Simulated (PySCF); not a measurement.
# TiF4: a look at the electrons, part 3 of 3

For TiF4, the scripts below analyse its density (charges, bond critical points, surface potential), see where an electron leaves and enters and measure its response to a uniform field.

PySCF 2.14.0; Gaussian basis, gas phase. The steps go on from the part before.

## (5) Response to an electric field (B3LYP/def2-svpd)

The input, input.py:

```python
import numpy as np
from pyscf import gto, scf, dft
from pyscf.scf import atom_ks, atom_hf
from scipy.linalg import block_diag

def solve(mol, dm0=None, hcore=None):
    mf = (dft.UKS if mol.spin else dft.RKS)(mol, xc='b3lyp')
    mf.grids.level = 3
    mf = mf.density_fit(auxbasis='def2-universal-jkfit')
    mf.conv_tol, mf.max_cycle = 1e-8, 80
    if hcore is not None:
        mf.get_hcore = lambda *args: hcore
    mf.kernel(dm0)
    if not mf.converged:
        mf = mf.newton().run(mf.mo_coeff, mf.mo_occ, max_cycle=30)
    assert mf.converged, 'SCF not converged'
    return mf

mol = gto.M(atom='''
F      0.97741    -0.81381    -1.11596
Ti    -0.00019     0.00001    -0.00008
F      0.97743     0.81380     1.11604
F     -0.97717    -1.11651     0.81350
F     -0.97720     1.11649    -0.81338
''', basis='def2-svpd', charge=0, spin=0, verbose=4)
field = np.array([0.004, 0.0, 0.0])  # atomic units
mol.set_common_orig(mol.atom_charges() @ mol.atom_coords() / mol.atom_charges().sum())
mf = solve(mol)
out = dict(dm0=mf.make_rdm1(), d0=mf.dip_moment(unit='AU'), e0=mf.e_tot)
for name, sign in (('p', 1), ('m', -1)):
    h = mf.get_hcore() + sign * np.einsum('x,xij->ij', field, mol.intor('int1e_r'))
    mi = solve(mol, mf.make_rdm1(), h)
    out.update({'dm' + name: mi.make_rdm1(), 'd' + name: mi.dip_moment(unit='AU'), 'e' + name: mi.e_tot})
# spherically averaged free atoms, for the promolecule
atm = atom_ks.get_atm_nrks(mol, xc='b3lyp')
pro = block_diag(*[(atm[a[0]][2] * atm[a[0]][3]) @ atm[a[0]][2].T for a in mol._atom])
np.savez('result.npz', pro=pro, **out)
```

The run is started by

```bash
$ OMP_NUM_THREADS=1 python input.py
```

The log of the run:

```text
[ENV] PYSCF_TMPDIR <dir>
[ENV] PYSCF_MAX_MEMORY 2200
[INPUT] verbose = 4
[INPUT] num. atoms = 5
[INPUT] num. electrons = 58
[INPUT] charge = 0
[INPUT] spin (= nelec alpha-beta = 2S) = 0
[INPUT] symmetry False subgroup None
[INPUT] Mole.unit = angstrom
[INPUT] Symbol           X                Y                Z      unit          X                Y                Z       unit  Magmom
[INPUT]  1 F      0.977410000000  -0.813810000000  -1.115960000000 AA    1.847037211411  -1.537878017432  -2.108858765970 Bohr   0.0
[INPUT]  2 Ti    -0.000190000000   0.000010000000  -0.000080000000 AA   -0.000359047964   0.000018897261  -0.000151178090 Bohr   0.0
[INPUT]  3 F      0.977430000000   0.813800000000   1.116040000000 AA    1.847075005934   1.537859120171   2.109009944060 Bohr   0.0
[INPUT]  4 F     -0.977170000000  -1.116510000000   0.813500000000 AA   -1.846583677141  -2.109898115338   1.537292202334 Bohr   0.0
[INPUT]  5 F     -0.977200000000   1.116490000000  -0.813380000000 AA   -1.846640368925   2.109860320816  -1.537065435199 Bohr   0.0

nuclear repulsion = 340.764187987407
number of shells = 48
number of NR pGTOs = 208
number of NR cGTOs = 126
basis = def2-svpd
ecp = {}

******** <class 'pyscf.df.df_jk.DFRKS'> ********
method = DFRKS
initial guess = minao
damping factor = 0
level_shift factor = 0
DIIS = <class 'pyscf.scf.diis.CDIIS'>
diis_start_cycle = 1
diis_space = 8
diis_damp = 0
SCF conv_tol = 1e-08
SCF conv_tol_grad = None
SCF max_cycles = 80
direct_scf = False
XC library pyscf.dft.libxc version 7.0.0
    S. Lehtola, C. Steigemann, M. J.T. Oliveira, and M. A.L. Marques.,  SoftwareX 7, 1–5 (2018)
XC functionals = b3lyp
    P. J. Stephens, F. J. Devlin, C. F. Chabalowski, and M. J. Frisch.,  J. Phys. Chem. 98, 11623 (1994)
radial grids:
    Treutler-Ahlrichs [JCP 102, 346 (1995); DOI:10.1063/1.469408] (M4) radial grids

becke partition: Becke, JCP 88, 2547 (1988); DOI:10.1063/1.454033
pruning grids: <function nwchem_prune at 0x71d75578f600>
grids dens level: 3
symmetrized grids: False
atomic radii adjust function: <function treutler_atomic_radii_adjust at 0x71d75578fba0>
small_rho_cutoff = 0
Set gradient conv threshold to 0.0001
Initial guess from minao.
tot grids = 77952
******** <class 'pyscf.df.df.DF'> ********
auxbasis = def2-universal-jkfit
init E= -1248.62427927539
  HOMO = -0.559139588178322  LUMO = -0.119977684571455  gap/eV = 11.95020
cycle= 1 E= -1248.43200836849  delta_E= 0.192  |g|= 1.32  |ddm|= 2.88
  HOMO = -0.328635437154213  LUMO = -0.249377800577829  gap/eV = 2.15671
cycle= 2 E= -1241.67191458512  delta_E= 6.76  |g|=    7  |ddm|= 3.34
  HOMO = -0.391426754878654  LUMO = -0.0759193929390202  gap/eV = 8.58539
cycle= 3 E= -1248.68348260743  delta_E= -7.01  |g|= 0.714  |ddm|= 2.51
  HOMO = -0.463216592101577  LUMO = -0.147048764123245  gap/eV = 8.60336
cycle= 4 E= -1248.75057065491  delta_E= -0.0671  |g|= 0.209  |ddm|= 0.379
  HOMO = -0.455072305090428  LUMO = -0.113138791354241  gap/eV = 9.30448
cycle= 5 E= -1248.75963578977  delta_E= -0.00907  |g|= 0.0264  |ddm|= 0.126
  HOMO = -0.455950853283548  LUMO = -0.111576237950441  gap/eV = 9.37091
cycle= 6 E= -1248.75976121341  delta_E= -0.000125  |g|= 0.00408  |ddm|= 0.0141
  HOMO = -0.456085529032785  LUMO = -0.111426094147095  gap/eV = 9.37866
cycle= 7 E= -1248.75976309956  delta_E= -1.89e-06  |g|= 0.00245  |ddm|= 0.00294
  HOMO = -0.456147686169693  LUMO = -0.111395482008688  gap/eV = 9.38119
cycle= 8 E= -1248.75976413173  delta_E= -1.03e-06  |g|= 0.000148  |ddm|= 0.00139
  HOMO = -0.456150592433833  LUMO = -0.111409128308225  gap/eV = 9.38089
cycle= 9 E= -1248.75976413623  delta_E= -4.49e-09  |g|= 1.55e-05  |ddm|= 0.000106
  HOMO = -0.456148897872338  LUMO = -0.111412207903093  gap/eV = 9.38076
Extra cycle  E= -1248.75976413598  delta_E= 2.45e-10  |g|= 4e-05  |ddm|= 2.94e-05
converged SCF energy = -1248.75976413598
Dipole moment(X, Y, Z, A.U.): -0.00122,  0.00008, -0.00066

******** <class 'pyscf.df.df_jk.DFRKS'> ********
method = DFRKS
initial guess = minao
damping factor = 0
level_shift factor = 0
DIIS = <class 'pyscf.scf.diis.CDIIS'>
diis_start_cycle = 1
diis_space = 8
diis_damp = 0
SCF conv_tol = 1e-08
SCF conv_tol_grad = None
SCF max_cycles = 80
direct_scf = False
XC library pyscf.dft.libxc version 7.0.0
    S. Lehtola, C. Steigemann, M. J.T. Oliveira, and M. A.L. Marques.,  SoftwareX 7, 1–5 (2018)
XC functionals = b3lyp
    P. J. Stephens, F. J. Devlin, C. F. Chabalowski, and M. J. Frisch.,  J. Phys. Chem. 98, 11623 (1994)
radial grids:
    Treutler-Ahlrichs [JCP 102, 346 (1995); DOI:10.1063/1.469408] (M4) radial grids

becke partition: Becke, JCP 88, 2547 (1988); DOI:10.1063/1.454033
pruning grids: <function nwchem_prune at 0x71d75578f600>
grids dens level: 3
symmetrized grids: False
atomic radii adjust function: <function treutler_atomic_radii_adjust at 0x71d75578fba0>
small_rho_cutoff = 0
Overwritten attributes  get_hcore  of <class 'pyscf.df.df_jk.DFRKS'>
Set gradient conv threshold to 0.0001
tot grids = 77952
******** <class 'pyscf.df.df.DF'> ********
auxbasis = def2-universal-jkfit
init E= -1248.75975924549
  HOMO = -0.451083398854524  LUMO = -0.111393181647664  gap/eV = 9.24344
cycle= 1 E= -1248.75982179826  delta_E= -6.26e-05  |g|= 0.031  |ddm|= 0.0501
  HOMO = -0.455033752555183  LUMO = -0.111167805864345  gap/eV = 9.35707
cycle= 2 E= -1248.75923371666  delta_E= 0.000588  |g|= 0.0665  |ddm|= 0.0587
  HOMO = -0.45403502367909  LUMO = -0.111486702941712  gap/eV = 9.32121
cycle= 3 E= -1248.76000890757  delta_E= -0.000775  |g|= 0.00335  |ddm|= 0.0374
  HOMO = -0.453990429325556  LUMO = -0.111329380479745  gap/eV = 9.32428
cycle= 4 E= -1248.76001057636  delta_E= -1.67e-06  |g|= 0.00127  |ddm|= 0.0025
  HOMO = -0.453923804933426  LUMO = -0.111457818426227  gap/eV = 9.31897
cycle= 5 E= -1248.76001079103  delta_E= -2.15e-07  |g|= 0.000669  |ddm|= 0.000965
  HOMO = -0.453924040329179  LUMO = -0.111412336376022  gap/eV = 9.32022
cycle= 6 E= -1248.76001087192  delta_E= -8.09e-08  |g|= 3.98e-05  |ddm|= 0.000373
  HOMO = -0.453920089012315  LUMO = -0.111412163805697  gap/eV = 9.32012
cycle= 7 E= -1248.76001087223  delta_E= -3.08e-10  |g|= 4.49e-06  |ddm|= 3.69e-05
  HOMO = -0.453921417185669  LUMO = -0.111412789439865  gap/eV = 9.32013
Extra cycle  E= -1248.76001087221  delta_E= 1.77e-11  |g|= 9.44e-06  |ddm|= 8.5e-06
converged SCF energy = -1248.76001087221
Dipole moment(X, Y, Z, A.U.):  0.12458,  0.00008, -0.00066

******** <class 'pyscf.df.df_jk.DFRKS'> ********
method = DFRKS
initial guess = minao
damping factor = 0
level_shift factor = 0
DIIS = <class 'pyscf.scf.diis.CDIIS'>
diis_start_cycle = 1
diis_space = 8
diis_damp = 0
SCF conv_tol = 1e-08
SCF conv_tol_grad = None
SCF max_cycles = 80
direct_scf = False
XC library pyscf.dft.libxc version 7.0.0
    S. Lehtola, C. Steigemann, M. J.T. Oliveira, and M. A.L. Marques.,  SoftwareX 7, 1–5 (2018)
XC functionals = b3lyp
    P. J. Stephens, F. J. Devlin, C. F. Chabalowski, and M. J. Frisch.,  J. Phys. Chem. 98, 11623 (1994)
radial grids:
    Treutler-Ahlrichs [JCP 102, 346 (1995); DOI:10.1063/1.469408] (M4) radial grids

becke partition: Becke, JCP 88, 2547 (1988); DOI:10.1063/1.454033
pruning grids: <function nwchem_prune at 0x71d75578f600>
grids dens level: 3
symmetrized grids: False
atomic radii adjust function: <function treutler_atomic_radii_adjust at 0x71d75578fba0>
small_rho_cutoff = 0
Set gradient conv threshold to 0.0001
tot grids = 77952
******** <class 'pyscf.df.df.DF'> ********
auxbasis = def2-universal-jkfit
init E= -1248.75976902647
  HOMO = -0.451161097127038  LUMO = -0.11139127987703  gap/eV = 9.24561
cycle= 1 E= -1248.75983160163  delta_E= -6.26e-05  |g|= 0.031  |ddm|= 0.0501
  HOMO = -0.454971240538667  LUMO = -0.111176413111956  gap/eV = 9.35513
cycle= 2 E= -1248.75924366952  delta_E= 0.000588  |g|= 0.0665  |ddm|= 0.0587
  HOMO = -0.454103497533423  LUMO = -0.111485589754612  gap/eV = 9.32311
cycle= 3 E= -1248.76001869666  delta_E= -0.000775  |g|= 0.00335  |ddm|= 0.0374
  HOMO = -0.454057849496588  LUMO = -0.111332062887764  gap/eV = 9.32604
cycle= 4 E= -1248.76002037122  delta_E= -1.67e-06  |g|= 0.00124  |ddm|= 0.00249
  HOMO = -0.453991710607444  LUMO = -0.111458581133519  gap/eV = 9.32080
cycle= 5 E= -1248.76002057197  delta_E= -2.01e-07  |g|= 0.000672  |ddm|= 0.000952
  HOMO = -0.453992511324671  LUMO = -0.111412668652989  gap/eV = 9.32207
cycle= 6 E= -1248.76002065365  delta_E= -8.17e-08  |g|= 3.99e-05  |ddm|= 0.000374
  HOMO = -0.453988556561684  LUMO = -0.11141250741528  gap/eV = 9.32197
cycle= 7 E= -1248.76002065396  delta_E= -3.08e-10  |g|= 4.49e-06  |ddm|= 3.7e-05
  HOMO = -0.453989884044261  LUMO = -0.111413147560639  gap/eV = 9.32199
Extra cycle  E= -1248.76002065394  delta_E= 1.55e-11  |g|= 9.45e-06  |ddm|= 8.51e-06
converged SCF energy = -1248.76002065394
Dipole moment(X, Y, Z, A.U.): -0.12703,  0.00008, -0.00066
Spherically averaged atomic KS for {'F', 'Ti'}

******** <class 'pyscf.scf.atom_ks.AtomSphAverageRKS'> ********
method = AtomSphAverageRKS
initial guess = vsap
damping factor = 0
level_shift factor = 0
diis_start_cycle = 1
diis_space = 12
SCF conv_tol = 1e-09
SCF conv_tol_grad = None
SCF max_cycles = 50
direct_scf = True
direct_scf_tol = 1e-13
XC library pyscf.dft.libxc version 7.0.0
    S. Lehtola, C. Steigemann, M. J.T. Oliveira, and M. A.L. Marques.,  SoftwareX 7, 1–5 (2018)
XC functionals = b3lyp
    P. J. Stephens, F. J. Devlin, C. F. Chabalowski, and M. J. Frisch.,  J. Phys. Chem. 98, 11623 (1994)
radial grids:
    Treutler-Ahlrichs [JCP 102, 346 (1995); DOI:10.1063/1.469408] (M4) radial grids

becke partition: Becke, JCP 88, 2547 (1988); DOI:10.1063/1.454033
pruning grids: <function nwchem_prune at 0x71d75578f600>
grids dens level: 3
symmetrized grids: False
atomic radii adjust function: <function treutler_atomic_radii_adjust at 0x71d75578fba0>
User specified grid scheme (100, 434)
small_rho_cutoff = 0
Set gradient conv threshold to 3.16228e-05
tot grids = 25232
init E= 241.203231848917
cycle= 1 E= 241.202967909224  delta_E= -0.000264  |g|=    0  |ddm|= 0.201
cycle= 2 E= 241.204266564054  delta_E= 0.0013  |g|=    0  |ddm|= 0.193
cycle= 3 E= 241.197436635283  delta_E= -0.00683  |g|=    0  |ddm|= 0.0966
cycle= 4 E= 241.197438994053  delta_E= 2.36e-06  |g|=    0  |ddm|= 0.00951
cycle= 5 E= 241.197423090496  delta_E= -1.59e-05  |g|=    0  |ddm|= 0.00474
cycle= 6 E= 241.197423094714  delta_E= 4.22e-09  |g|=    0  |ddm|= 0.000397
cycle= 7 E= 241.197423066739  delta_E= -2.8e-08  |g|=    0  |ddm|= 0.000216
cycle= 8 E= 241.197423066754  delta_E= 1.53e-11  |g|=    0  |ddm|= 1.95e-05
Extra cycle  E= 241.197423066766  delta_E= 1.24e-11  |g|=    0  |ddm|= 2.16e-05
Atomic HF for atom  F  converged. SCF energy = 241.197423066766

******** <class 'pyscf.scf.atom_ks.AtomSphAverageRKS'> ********
method = AtomSphAverageRKS
initial guess = vsap
damping factor = 0
level_shift factor = 0
diis_start_cycle = 1
diis_space = 12
SCF conv_tol = 1e-09
SCF conv_tol_grad = None
SCF max_cycles = 50
direct_scf = True
direct_scf_tol = 1e-13
XC library pyscf.dft.libxc version 7.0.0
    S. Lehtola, C. Steigemann, M. J.T. Oliveira, and M. A.L. Marques.,  SoftwareX 7, 1–5 (2018)
XC functionals = b3lyp
    P. J. Stephens, F. J. Devlin, C. F. Chabalowski, and M. J. Frisch.,  J. Phys. Chem. 98, 11623 (1994)
radial grids:
    Treutler-Ahlrichs [JCP 102, 346 (1995); DOI:10.1063/1.469408] (M4) radial grids

becke partition: Becke, JCP 88, 2547 (1988); DOI:10.1063/1.454033
pruning grids: <function nwchem_prune at 0x71d75578f600>
grids dens level: 3
symmetrized grids: False
atomic radii adjust function: <function treutler_atomic_radii_adjust at 0x71d75578fba0>
User specified grid scheme (100, 434)
small_rho_cutoff = 0
Set gradient conv threshold to 3.16228e-05
tot grids = 23144
init E= -508.343571796507
cycle= 1 E= -508.3501263164  delta_E= -0.00655  |g|=    0  |ddm|= 1.12
cycle= 2 E= -508.35117190889  delta_E= -0.00105  |g|=    0  |ddm|= 0.249
cycle= 3 E= -508.351883282751  delta_E= -0.000711  |g|=    0  |ddm|= 0.131
cycle= 4 E= -508.351916661987  delta_E= -3.34e-05  |g|=    0  |ddm|= 0.0467
cycle= 5 E= -508.351938886913  delta_E= -2.22e-05  |g|=    0  |ddm|= 0.0232
cycle= 6 E= -508.351939935055  delta_E= -1.05e-06  |g|=    0  |ddm|= 0.00824
cycle= 7 E= -508.351940629511  delta_E= -6.94e-07  |g|=    0  |ddm|= 0.00411
cycle= 8 E= -508.351940662384  delta_E= -3.29e-08  |g|=    0  |ddm|= 0.00146
cycle= 9 E= -508.351940684144  delta_E= -2.18e-08  |g|=    0  |ddm|= 0.000729
cycle= 10 E= -508.351940685175  delta_E= -1.03e-09  |g|=    0  |ddm|= 0.000258
cycle= 11 E= -508.351940685895  delta_E= -7.2e-10  |g|=    0  |ddm|= 8.55e-05
Extra cycle  E= -508.351940685905  delta_E= -1.03e-11  |g|=    0  |ddm|= 2.59e-05
Atomic HF for atom  Ti  converged. SCF energy = -508.351940685905
```

Wall time 26 s (1 thread of Intel Xeon Platinum 8259CL at 2.50GHz (Skylake/Cascade Lake), shared host); peak memory 0.59 GiB.

## (6) Analysis of result.npz

Change of the density in a field of 0.21 V/Å.

The induced dipole is 0.32 D (along the field); α along this axis, from the fields in both directions, is 31 bohr³ (4.7 Å³).

## (7) What came out

What follows sums up all 3 parts.

```
                                        quantity             value
                 dipole moment (B3LYP/def2-svpd)            0.00 D
                    HOMO, LUMO (B3LYP/def2-svpd)  -12.41, -3.03 eV
polarisability along the field (B3LYP/def2-svpd)        31.4 bohr³
```

What this shows: At B3LYP/def2-svpd: The highest Hirshfeld charge is on Ti2 (+0.86 e), the lowest on F1, F3, F4 and F5 (−0.21 e). All values hold at the given geometry, in the gas phase.
